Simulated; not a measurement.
# In3GaN4: a trial structure relaxed, part 2 of 3

Aim: relax In3GaN4 from this start, structure listed in a database for this formula (P6_3mc, No. 186), and see where it ends.

DFT PBEsol, scalar-relativistic, plane waves, PAW. Earlier steps stand in the parts before.

## 3. A loose first relaxation

The input, input.yaml:

```yaml
crystal:
  lattice:
    - [6.9714699473, 0.0, 0.0]
    - [-3.4857349736, 6.0374700761, 0.0]
    - [0.0, 0.0, 5.6681]
  atoms:
    - { symbol: In, position: [0.169609, 0.830391, 0.49908] }
    - { symbol: In, position: [0.660782, 0.830391, 0.49908] }
    - { symbol: In, position: [0.169609, 0.339218, 0.49908] }
    - { symbol: In, position: [0.830391, 0.660782, 0.99908] }
    - { symbol: In, position: [0.339218, 0.169609, 0.99908] }
    - { symbol: In, position: [0.830391, 0.169609, 0.99908] }
    - { symbol: Ga, position: [0.66666667, 0.33333333, 0.499384] }
    - { symbol: Ga, position: [0.33333333, 0.66666667, 0.999384] }
    - { symbol: "N", position: [0.1769595, 0.8230405, 0.885769] }
    - { symbol: "N", position: [0.646081, 0.8230405, 0.885769] }
    - { symbol: "N", position: [0.1769595, 0.353919, 0.885769] }
    - { symbol: "N", position: [0.66666667, 0.33333333, 0.846069] }
    - { symbol: "N", position: [0.33333333, 0.66666667, 0.346069] }
    - { symbol: "N", position: [0.8230405, 0.646081, 0.385769] }
    - { symbol: "N", position: [0.353919, 0.1769595, 0.385769] }
    - { symbol: "N", position: [0.8230405, 0.1769595, 0.385769] }
basis:
  ecutwfc: 420
kpoints:
  mp_grid: { grid: [3, 3, 4] }
hamiltonian:
  xc: pbesol
scf:
  occupations: { method: gaussian, width: 0.1 }
  lower_state_search: "off"
output:
  forces: true
  stress: true
  eigenvalues: true
relax:
  adjacent_minimum: "off"
  f_tol: 0.04
  max_steps: 70
  cell: { stress_tol: 0.4 }
```

Launch:

```bash
dft run input.yaml --threads 1 --pin off --max-ram 2560MiB --backend cpu --events-out ev --progress --plain --runs-dir out
```

Standard output:

```text
Warning: RAYON_NUM_THREADS=1 ignored (pool sized by the plan → 1); use --threads N
Engine: dft, x86_64-unknown-linux-gnu
Pseudopotentials: kind: paw
Pseudopotential: In, paw, valence charge 13, recommended cutoff 420 eV (normal), In.paw
Pseudopotential: Ga, paw, valence charge 13, recommended cutoff 420 eV (normal), Ga.paw
Pseudopotential: N, paw, valence charge 5, recommended cutoff 420 eV (normal), N.paw
Functional definition: PBEsol
  exchange = pbesol_x
  correlation = pbesol_c
Crystal: 16 atoms, lattice volume = 238.571 Å³
Basis set: ecut = 420 eV, 4669 PW (Γ), exchange–correlation on 96×96×80 points (8 copies of the dense FFT grid, shifted against one another)
Bands: 88, of which v1, the nominal top of the filled ones, is band 72 counted from 1 (71 counted from 0)
Symmetry: 12 space group operations
Space group: P63mc (ITA 186), of the structure as read, at distance tolerance 6.2e-5 Å
k-points: 9 of 36 (time reversal used)
Non-local potential: In, projectors of the file, l = 0: 2, l = 1: 2, l = 2: 2, l = 3: 2
Non-local potential: Ga, projectors of the file, l = 0: 2, l = 1: 2, l = 2: 3, l = 3: 1
Non-local potential: N, projectors of the file, l = 0: 2, l = 1: 2, l = 2: 1
PAW form: soft (Blöchl's): semilocal exchange-correlation on the pseudo side does not see the compensation charge
PAW frozen core: In, regenerated for the run's functional, and the local potential with it (the file was generated under x = pbe(κ = 0.804, μ = 0.2195149727645171), c = pbe(β = 0.06672455060314922))
PAW frozen core: Ga, regenerated for the run's functional, and the local potential with it (the file was generated under x = pbe(κ = 0.804, μ = 0.2195149727645171), c = pbe(β = 0.06672455060314922))
PAW frozen core: N, regenerated for the run's functional, and the local potential with it (the file was generated under x = pbe(κ = 0.804, μ = 0.2195149727645171), c = pbe(β = 0.06672455060314922))
PAW one-centre angular grid: In, 590 points (default); XC on 64 Gauss nodes
PAW one-centre angular grid: Ga, 590 points (default); XC on 64 Gauss nodes
PAW one-centre angular grid: N, 110 points (default); XC on 64 Gauss nodes
Initial density: superposition of atomic densities (neutral atoms: chi_scale 0, normalization atom), corrected by the library's trained network
Initial wavefunctions: pseudopotential atomic-orbital guess
Functional: x = pbesol(κ = 0.804, μ = 0.12345679012345678), c = pbesol(β = 0.046)
SCF iter   1: F=—  HF=-43668.606177 eV  |F-HF|=—  |Δ(HF+E_count)|=         —  Δρ=1.41e-2  dr2=5.28e-1  ethr=1.77e-3  ⟨swp⟩=6.0  Hψ=2897  notcnv=0  defer=3
preconditioner: auto → Resta (q_TF=auto, 2.508 Å⁻¹)  ε∞=4.8  [insulator: Δε(μ)=1.289 eV  Ē_g=14.878 eV  σ=0.100 eV  W_gap=0.58  n_scr=70 (ndim 8)  ℏωp=28.8 eV  f_vac=0.013  D(μ)=0.88/eV (n_scr^D=0)  ε∞_Penn≈4.8]
SCF iter   2: F=—  HF=-43668.472530 eV  |F-HF|=—  |Δ(HF+E_count)|=   1.34e-1  Δρ=2.73e-3  dr2=1.19e-2  ethr=3.67e-4  ⟨swp⟩=2.0  Hψ=1150  notcnv=0  defer=85
SCF iter   3: F=—  HF=-43668.470191 eV  |F-HF|=—  |Δ(HF+E_count)|=   2.34e-3  Δρ=1.16e-3  dr2=3.15e-3  ethr=8.26e-6  ⟨swp⟩=2.4  Hψ=1244  notcnv=0  defer=85
SCF iter   4: F=—  HF=-43668.469907 eV  |F-HF|=—  |Δ(HF+E_count)|=   2.84e-4  Δρ=5.70e-4  dr2=8.57e-4  ethr=2.19e-6  ⟨swp⟩=2.9  Hψ=1338  notcnv=0  defer=85
SCF iter   5: F=—  HF=-43668.469849 eV  |F-HF|=—  |Δ(HF+E_count)|=   5.82e-5  Δρ=1.99e-4  dr2=1.10e-4  ethr=5.95e-7  ⟨swp⟩=2.0  Hψ=1208  notcnv=0  defer=85
SCF iter   6: F=—  HF=-43668.469868 eV  |F-HF|=—  |Δ(HF+E_count)|=   1.88e-5  Δρ=6.06e-5  dr2=8.03e-6  ethr=7.64e-8  ⟨swp⟩=2.0  Hψ=892  notcnv=0  defer=85
SCF iter   7: F=—  HF=-43668.469796 eV  |F-HF|=—  |Δ(HF+E_count)|=   7.19e-5  Δρ=2.75e-5  dr2=1.40e-6  ethr=5.58e-9  ⟨swp⟩=2.0  Hψ=1356  notcnv=0  defer=85
SCF iter   8: F=-43668.469795 eV  HF=-43668.469795 eV  |F-HF|=8.27e-8  |Δ(HF+E_count)|=   1.04e-6  Δρ=5.76e-6  dr2=6.99e-8  ethr=6.94e-11  ⟨swp⟩=9.7  Hψ=4042  notcnv=0
SCF 1 converged in 8 iterations: F = -43668.469795 eV  dr2 = 6.99e-8
relax step   1: F+E_penalty+E_count = -43668.46979495 eV  Δ(F+E_penalty+E_count) = +0.000e0 eV  max|allowed force component| = 9.957e-2 eV/Å  Δτ_max = 0.0000 Å  P = -5.112 GPa  Ω = 238.571 Å³  (8 SCF iters, dr2 threshold 1.00e-7 eV, accepted)
Crystal: 16 atoms, lattice volume = 229.339 Å³
Basis set: ecut = 420 eV, 4483 PW (Γ), exchange–correlation on 96×96×80 points (8 copies of the dense FFT grid, shifted against one another)
Initial density: handed on by an earlier stage of this run
Initial wavefunctions: those handed on with the density
iter 1 solved again at ethr=8.88e-5 eV; its pass at ethr=3.10e-3 eV (dr2=1.28e-1 eV) is discarded
SCF iter   1: F=—  HF=-43668.665601 eV  |F-HF|=—  |Δ(HF+E_count)|=         —  Δρ=6.72e-3  dr2=1.26e-1  ethr=8.88e-5  ⟨swp⟩=1.6  Hψ=3272  notcnv=0
preconditioner: auto → Resta (q_TF=auto, 2.525 Å⁻¹)  ε∞=4.8  [insulator: Δε(μ)=0.156 eV  Ē_g=15.131 eV  σ=0.100 eV  W_gap=0.72  n_scr=70 (ndim 8)  ℏωp=29.4 eV  f_vac=0.004  D(μ)=0.49/eV (n_scr^D=0)  ε∞_Penn≈4.8]
SCF iter   2: F=—  HF=-43668.638844 eV  |F-HF|=—  |Δ(HF+E_count)|=   2.68e-2  Δρ=2.63e-3  dr2=2.27e-2  ethr=8.72e-5  ⟨swp⟩=2.0  Hψ=933  notcnv=0
SCF iter   3: F=—  HF=-43668.633984 eV  |F-HF|=—  |Δ(HF+E_count)|=   4.86e-3  Δρ=5.59e-4  dr2=6.33e-4  ethr=1.58e-5  ⟨swp⟩=2.0  Hψ=1002  notcnv=0
SCF iter   4: F=—  HF=-43668.634049 eV  |F-HF|=—  |Δ(HF+E_count)|=   6.54e-5  Δρ=2.52e-4  dr2=9.57e-5  ethr=4.40e-7  ⟨swp⟩=2.0  Hψ=1382  notcnv=0
SCF iter   5: F=—  HF=-43668.633960 eV  |F-HF|=—  |Δ(HF+E_count)|=   8.86e-5  Δρ=7.31e-5  dr2=1.21e-5  ethr=6.64e-8  ⟨swp⟩=2.0  Hψ=1432  notcnv=0
SCF iter   6: F=-43668.633968 eV  HF=-43668.633969 eV  |F-HF|=1.55e-7  |Δ(HF+E_count)|=   8.26e-6  Δρ=2.04e-5  dr2=1.24e-6  ethr=1.11e-9  ⟨swp⟩=8.1  Hψ=3532  notcnv=0
SCF 2 converged in 6 iterations: F = -43668.633968 eV  dr2 = 1.24e-6
relax step   2: F+E_penalty+E_count = -43668.63396840 eV  Δ(F+E_penalty+E_count) = -1.642e-1 eV  max|allowed force component| = 1.386e-1 eV/Å  Δτ_max = 0.0164 Å  P = +0.288 GPa  Ω = 229.339 Å³  energy of the carried Pulay correction = +2.319e-2 eV  (6 SCF iters, dr2 threshold 1.60e-6 eV, accepted)
Crystal: 16 atoms, lattice volume = 229.894 Å³
Basis set: ecut = 420 eV, 4507 PW (Γ), exchange–correlation on 96×96×80 points (8 copies of the dense FFT grid, shifted against one another)
iter 1 solved again at ethr=1.04e-6 eV; its pass at ethr=3.10e-3 eV (dr2=1.50e-3 eV) is discarded
SCF iter   1: F=—  HF=-43668.638672 eV  |F-HF|=—  |Δ(HF+E_count)|=         —  Δρ=7.96e-4  dr2=1.66e-3  ethr=1.04e-6  ⟨swp⟩=2.1  Hψ=3206  notcnv=0
preconditioner: auto → Kerker (q_TF=auto, 2.524 Å⁻¹)  [metal: Δε(μ)=0.081 eV  Ē_g=15.113 eV  σ=0.100 eV  W_gap=0.41  n_scr=70 (ndim 8)  ℏωp=29.4 eV  f_vac=0.008  D(μ)=0.78/eV (n_scr^D=0)]
SCF iter   2: F=—  HF=-43668.638344 eV  |F-HF|=—  |Δ(HF+E_count)|=   3.29e-4  Δρ=3.36e-4  dr2=3.74e-4  ethr=1.04e-6  ⟨swp⟩=2.0  Hψ=968  notcnv=0
SCF iter   3: F=—  HF=-43668.638183 eV  |F-HF|=—  |Δ(HF+E_count)|=   1.61e-4  Δρ=1.45e-4  dr2=1.06e-4  ethr=2.60e-7  ⟨swp⟩=2.1  Hψ=1370  notcnv=0
SCF iter   4: F=—  HF=-43668.638159 eV  |F-HF|=—  |Δ(HF+E_count)|=   2.34e-5  Δρ=4.60e-5  dr2=8.75e-6  ethr=7.38e-8  ⟨swp⟩=2.0  Hψ=1368  notcnv=0
SCF iter   5: F=—  HF=-43668.638155 eV  |F-HF|=—  |Δ(HF+E_count)|=   4.35e-6  Δρ=2.94e-5  dr2=2.64e-6  ethr=6.08e-9  ⟨swp⟩=2.0  Hψ=1371  notcnv=0
SCF iter   6: F=-43668.638155 eV  HF=-43668.638155 eV  |F-HF|=1.41e-7  |Δ(HF+E_count)|=   3.23e-7  Δρ=1.14e-5  dr2=4.14e-7  ethr=8.33e-10  ⟨swp⟩=7.3  Hψ=3244  notcnv=0
SCF 3 converged in 6 iterations: F = -43668.638155 eV  dr2 = 4.14e-7
relax step   3: F+E_penalty+E_count = -43668.63815466 eV  Δ(F+E_penalty+E_count) = -4.186e-3 eV  max|allowed force component| = 3.924e-2 eV/Å  Δτ_max = 0.0081 Å  P = -0.081 GPa  Ω = 229.894 Å³  energy of the carried Pulay correction = +2.177e-2 eV  (6 SCF iters, dr2 threshold 1.20e-6 eV, accepted)
Initial wavefunctions: pseudopotential atomic-orbital guess (no wavefunctions were taken with the density)
iter 1 solved again at ethr=2.19e-8 eV; its pass at ethr=3.10e-3 eV (dr2=3.15e-5 eV) is discarded
SCF iter   1: F=—  HF=-43668.619769 eV  |F-HF|=—  |Δ(HF+E_count)|=         —  Δρ=1.72e-4  dr2=1.13e-5  ethr=2.19e-8  ⟨swp⟩=3.9  Hψ=5256  notcnv=0
preconditioner: auto → Kerker (q_TF=auto, 2.524 Å⁻¹)  [metal: Δε(μ)=0.083 eV  Ē_g=15.113 eV  σ=0.100 eV  W_gap=0.42  n_scr=70 (ndim 8)  ℏωp=29.4 eV  f_vac=0.008  D(μ)=0.78/eV (n_scr^D=0)]
SCF iter   2: F=—  HF=-43668.619654 eV  |F-HF|=—  |Δ(HF+E_count)|=   1.15e-4  Δρ=8.87e-5  dr2=3.12e-6  ethr=7.81e-9  ⟨swp⟩=2.0  Hψ=1353  notcnv=0
SCF iter   3: F=—  HF=-43668.619658 eV  |F-HF|=—  |Δ(HF+E_count)|=   4.71e-6  Δρ=2.36e-5  dr2=3.03e-7  ethr=2.16e-9  ⟨swp⟩=2.0  Hψ=1175  notcnv=0
SCF iter   4: F=—  HF=-43668.619659 eV  |F-HF|=—  |Δ(HF+E_count)|=   2.50e-7  Δρ=4.73e-6  dr2=5.92e-8  ethr=2.10e-10  ⟨swp⟩=2.0  Hψ=1439  notcnv=0
SCF iter   5: F=—  HF=-43668.619659 eV  |F-HF|=—  |Δ(HF+E_count)|=   2.36e-8  Δρ=2.03e-6  dr2=2.33e-8  ethr=4.11e-11  ⟨swp⟩=2.0  Hψ=1227  notcnv=0
SCF iter   6: F=-43668.619659 eV  HF=-43668.619659 eV  |F-HF|=2.78e-9  |Δ(HF+E_count)|=   1.60e-9  Δρ=8.60e-7  dr2=5.76e-9  ethr=7.11e-12  ⟨swp⟩=5.4  Hψ=2567  notcnv=0
SCF 4 converged in 6 iterations: F = -43668.619659 eV  dr2 = 5.76e-9
relax step   4: F+E_penalty+E_count = -43668.61965867 eV  Δ(F+E_penalty+E_count) = +1.850e-2 eV  max|allowed force component| = 3.904e-2 eV/Å  Δτ_max = 0.0000 Å  P = -0.186 GPa  Ω = 229.894 Å³  stress off target by 2.13e-1 GPa  SCF on the basis re-selected at this cell (its energy is not comparable with the rows above)  (6 SCF iters)
basis re-selected at this cell: Δ(F+E_penalty+E_count) = +1.850e-2 eV, ΔP = -0.105 GPa vs the last step (what re-selecting the basis moved, of the pressure what is left beyond the Pulay correction that the steps carried, after the strain that the cell walked since its last selection, with what the two solves' SCF thresholds leave and, on support functions, any second-order correction that the steps lacked; it is no measure of the basis error at this ecutwfc). This SCF's stress stands 2.13e-1 GPa from its target on what of the cell is left free (relax.cell.stress_tol is 4.00e-1 GPa) and its largest allowed force component is 3.90e-2 eV/Å (relax.f_tol is 4.00e-2 eV/Å): within both
SCF converged after 6 iterations
Free energy (F): -43668.619659 eV
Harris-Foulkes:  -43668.619659 eV  (|F-HF|=2.78e-9)
Internal energy: -43668.615783 eV  (E = F + TS)
E sigma→0 (E₀):  -43668.617721 eV
Entropy (-TS):   -0.003876 eV (-0.242 meV/atom)
Fermi energy:    9.578839 eV
--- Per-component energies (eV) ---
  E_band       = -28.118268
  E_kinetic    = 2732.034327
  E_local      = -11598.595462  (includes V_loc(G=0)·N_el)
  E_nonlocal   = 3448.787096
  E_hartree    = 4768.799530
  E_xc         = -1886.103798
  E_vxc        = -1314.820365  (∫ρ·V_xc dr)
  E_paw        = -29408.508712  (= ΣΔE_a)
  E_vpaw       = -2833.124728  (= ΣTr[D̂ρ^β])
  E_aug_tail   = 0.000826  (compensation charges beyond the density's cutoff)
  E_ewald      = -11728.395751
  E_core_change = 3.366161  (= ΣΔE_core)
  E_smearing   = -0.003876  (= −TS)
  E_closure    = -0.000000  (closes the sum)
  Σ components = -43668.619659   (vs F -43668.619659, Δ=0.00e0)
--- Forces (eV/Å), atoms counted from 1 ---
  atom   1  In    -0.01279274     0.00738589    -0.00583449
  atom   2  In     0.01279274     0.00738589    -0.00583449
  atom   3  In    -0.00000000    -0.01477178    -0.00583449
  atom   4  In     0.00000000     0.01477178    -0.00583449
  atom   5  In    -0.01279274    -0.00738589    -0.00583449
  atom   6  In     0.01279274    -0.00738589    -0.00583449
  atom   7  Ga    -0.00000000     0.00000000    -0.00375098
  atom   8  Ga     0.00000000    -0.00000000    -0.00375098
  atom   9  N      0.03381282    -0.01952184     0.01871708
  atom  10  N     -0.03381282    -0.01952184     0.01871708
  atom  11  N      0.00000000     0.03904369     0.01871708
  atom  12  N     -0.00000000     0.00000000    -0.03489501
  atom  13  N      0.00000000    -0.00000000    -0.03489501
  atom  14  N     -0.00000000    -0.03904369     0.01871708
  atom  15  N      0.03381282     0.01952184     0.01871708
  atom  16  N     -0.03381282     0.01952184     0.01871708
  max |Σ_I F_I| component: 3.53e-6 eV/Å
--- Stress (GPa, compression-positive) ---
       -0.172217       0.000000      -0.000000
        0.000000      -0.172217       0.000000
       -0.000000       0.000000      -0.212739
  P = ⅓ Tr σ = -0.1857 GPa (-1.857 kbar)
--- Band table (eV; the first three rows and the last of 9) ---
  k-point 0: bands = ["-5.5186", "-5.4644", "-5.3509", "-5.3357", "-5.2756", "-5.2756", "-5.2295", "-5.2295", "-3.9076", "-3.8738", "-3.8738", "-3.8632", "-3.8444", "-3.8444", "-3.8089", "-3.8089", "-3.7950", "-3.7950", "-3.7163", "-3.7079", "-3.6563", "-3.6563", "-3.6507", "-3.6507", "-3.5990", "-3.5911", "-3.5713", "-3.5713", "-3.5545", "-3.5545", "-3.5219", "-3.5219", "-3.4479", "-3.4362", "-3.4362", "-3.4274", "-3.4274", "-3.3909", "-3.3909", "-3.3544", "-3.2946", "-1.9723", "-1.9723", "-1.9563", "-1.8242", "-1.5020", "-1.5020", "-1.3381", "3.2878", "3.3213", "4.0731", "4.0731", "4.5861", "4.9128", "4.9128", "5.4991", "6.0573", "6.0573", "6.9311", "6.9311", "7.2850", "7.5872", "7.7012", "7.7012", "8.3203", "8.3203", "8.7394", "8.8209", "8.8209", "9.4346", "9.5150", "9.5150", "9.5979", "12.4755", "13.4308", "13.4308", "13.5968", "13.8382", "14.1964", "14.1964", "14.6609", "15.0053", "15.0053", "16.1292", "16.1292", "16.8870", "17.0667", "17.9707"]
  k-point 1: bands = ["-5.5030", "-5.4597", "-5.2972", "-5.2963", "-5.2455", "-5.2455", "-5.2104", "-5.2104", "-3.8717", "-3.8717", "-3.8695", "-3.8416", "-3.8416", "-3.8185", "-3.8185", "-3.8110", "-3.7870", "-3.7870", "-3.7118", "-3.7070", "-3.7070", "-3.6689", "-3.6659", "-3.6561", "-3.6561", "-3.5713", "-3.5713", "-3.5218", "-3.5218", "-3.5120", "-3.5120", "-3.5005", "-3.4755", "-3.4491", "-3.4491", "-3.4374", "-3.4374", "-3.3762", "-3.3762", "-3.3524", "-3.3168", "-2.3715", "-1.9377", "-1.9377", "-1.8602", "-1.6060", "-1.6060", "-1.4408", "3.1945", "3.8517", "3.8517", "4.0145", "4.2762", "4.4641", "4.4641", "6.2148", "6.8393", "6.8393", "7.1349", "7.1349", "7.4859", "7.8326", "7.8774", "8.1705", "8.1705", "8.1807", "8.1807", "8.5122", "8.8289", "8.8289", "9.3675", "9.3675", "10.9857", "12.3345", "12.8891", "12.8891", "13.0115", "13.5023", "14.0496", "14.0496", "15.7086", "15.7086", "15.7783", "15.8972", "15.8972", "16.6621", "16.9529", "17.6898"]
  k-point 2: bands = ["-5.4728", "-5.4728", "-5.2483", "-5.2483", "-5.2028", "-5.2028", "-5.2028", "-5.2028", "-3.8584", "-3.8584", "-3.8584", "-3.8584", "-3.8478", "-3.8478", "-3.8097", "-3.8097", "-3.8097", "-3.8097", "-3.6986", "-3.6986", "-3.6986", "-3.6986", "-3.5965", "-3.5965", "-3.5651", "-3.5651", "-3.5447", "-3.5447", "-3.5447", "-3.5447", "-3.4661", "-3.4661", "-3.4661", "-3.4661", "-3.4065", "-3.4065", "-3.4065", "-3.4065", "-3.3431", "-3.3431", "-3.1975", "-3.1975", "-1.8081", "-1.8081", "-1.8081", "-1.8081", "-1.6714", "-1.6714", "3.4326", "3.4326", "3.9145", "3.9145", "3.9145", "3.9145", "5.9484", "5.9484", "7.4888", "7.4888", "7.6454", "7.6454", "7.6454", "7.6454", "7.9859", "7.9859", "8.0479", "8.0479", "8.0479", "8.0479", "9.0638", "9.0638", "9.0638", "9.0638", "11.8983", "11.8983", "13.1145", "13.1145", "13.1408", "13.1408", "13.1408", "13.1408", "16.0807", "16.0807", "16.0807", "16.0807", "16.3652", "16.3652", "17.0066", "17.0066"]
  k-point 8: bands = ["-5.4315", "-5.4315", "-5.2402", "-5.2402", "-5.1829", "-5.1829", "-5.1671", "-5.1671", "-3.8329", "-3.8329", "-3.8039", "-3.8039", "-3.7956", "-3.7956", "-3.7614", "-3.7614", "-3.7452", "-3.7452", "-3.7093", "-3.7093", "-3.6905", "-3.6905", "-3.6884", "-3.6884", "-3.6238", "-3.6238", "-3.5961", "-3.5961", "-3.5457", "-3.5457", "-3.5326", "-3.5326", "-3.5270", "-3.5270", "-3.4481", "-3.4481", "-3.4467", "-3.4467", "-3.3940", "-3.3940", "-2.5641", "-2.5641", "-2.3708", "-2.3708", "-2.3651", "-2.3651", "-1.4459", "-1.4459", "4.0032", "4.0032", "5.0338", "5.0338", "5.0625", "5.0625", "5.3090", "5.3090", "5.9645", "5.9645", "7.4013", "7.4013", "7.5498", "7.5498", "7.8332", "7.8332", "7.9675", "7.9675", "8.0512", "8.0512", "8.1189", "8.1189", "8.3498", "8.3498", "13.1456", "13.1456", "13.6759", "13.6759", "14.0282", "14.0282", "15.0690", "15.0690", "15.6571", "15.6571", "15.6941", "15.6941", "16.0260", "16.0260", "16.6556", "16.6556"]
--- Relaxed structure (3 steps of the walk, 3 accepted, 1 SCFs on fresh bases) ---
  F+E_penalty+E_count = -43668.61965867 eV   max|allowed force component| = 3.904e-2 eV/Å   (the final SCF, on the basis selected at the relaxed cell)
  cell:  # Å, volume = 229.8942 Å³
    - [6.892328479607151, -2.8539591457499585e-11, 8.659361791335489e-34]
    - [-3.446164239778859, 5.968931554581038, -1.4328650618057293e-33]
    - [7.040427476580015e-34, -9.38723663544002e-34, 5.588117173824084]
  atoms:
    - { symbol: In, position: [0.16949604646214006, 0.8305039535378596, 0.49846284146955966] }
    - { symbol: In, position: [0.6610079070757198, 0.8305039535378598, 0.49846284146955966] }
    - { symbol: In, position: [0.16949604646214014, 0.3389920929242802, 0.49846284146955966] }
    - { symbol: In, position: [0.83050395353786, 0.6610079070757197, 0.9984628414695594] }
    - { symbol: In, position: [0.3389920929242803, 0.16949604646214014, 0.9984628414695594] }
    - { symbol: In, position: [0.8305039535378599, 0.16949604646214014, 0.9984628414695594] }
    - { symbol: Ga, position: [0.6666666666666666, 0.33333333333333326, 0.4993810041179758] }
    - { symbol: Ga, position: [0.33333333333333337, 0.6666666666666665, 0.9993810041179757] }
    - { symbol: N, position: [0.17667381394377693, 0.823326186056223, 0.8859030184768613] }
    - { symbol: N, position: [0.6466523721124461, 0.8233261860562228, 0.8859030184768613] }
    - { symbol: N, position: [0.17667381394377696, 0.35334762788755386, 0.8859030184768613] }
    - { symbol: N, position: [0.6666666666666666, 0.33333333333333326, 0.847521416042761] }
    - { symbol: N, position: [0.33333333333333337, 0.6666666666666665, 0.3475214160427611] }
    - { symbol: N, position: [0.823326186056223, 0.646652372112446, 0.3859030184768612] }
    - { symbol: N, position: [0.3533476278875538, 0.17667381394377688, 0.3859030184768612] }
    - { symbol: N, position: [0.8233261860562231, 0.17667381394377693, 0.3859030184768612] }
```

It took 45 s on 1 thread of Intel Xeon 6975P-C (Granite Rapids), shared host; peak memory 0.58 GiB.

Relaxation path:

```
step  energy from step 1 (eV/cell)  largest force component (eV/Å)  pressure (GPa)  volume (Å³)
   1                        0.0000                          0.0996           -5.11       238.57
   2                       -0.1642                          0.1386            0.29       229.34
   3                       -0.1684                          0.0392           -0.08       229.89
   4                       -0.1499                          0.0390           -0.19       229.89
```

Step 1 is the start. Step 4 repeats the geometry before it on a plane-wave basis chosen anew for that cell, so its energy need not be comparable with the rows above.

|  | before | after | change |
| --- | --- | --- | --- |
| a (Å) | 6.971 | 6.892 | -1.1 % |
| b (Å) | 6.971 | 6.892 | -1.1 % |
| c (Å) | 5.668 | 5.588 | -1.4 % |
| volume (Å³/atom) | 14.91 | 14.37 | -3.6 % |
| shortest distance (Å) | 1.965 | 1.945 | -1.0 % |
| space group (0.01 Å) | P6_3mc | P6_3mc | same |

Forces and stress were held to the start's 12 operations: a distortion of lower symmetry was not tested.

(Continued in part 3 of 3.)
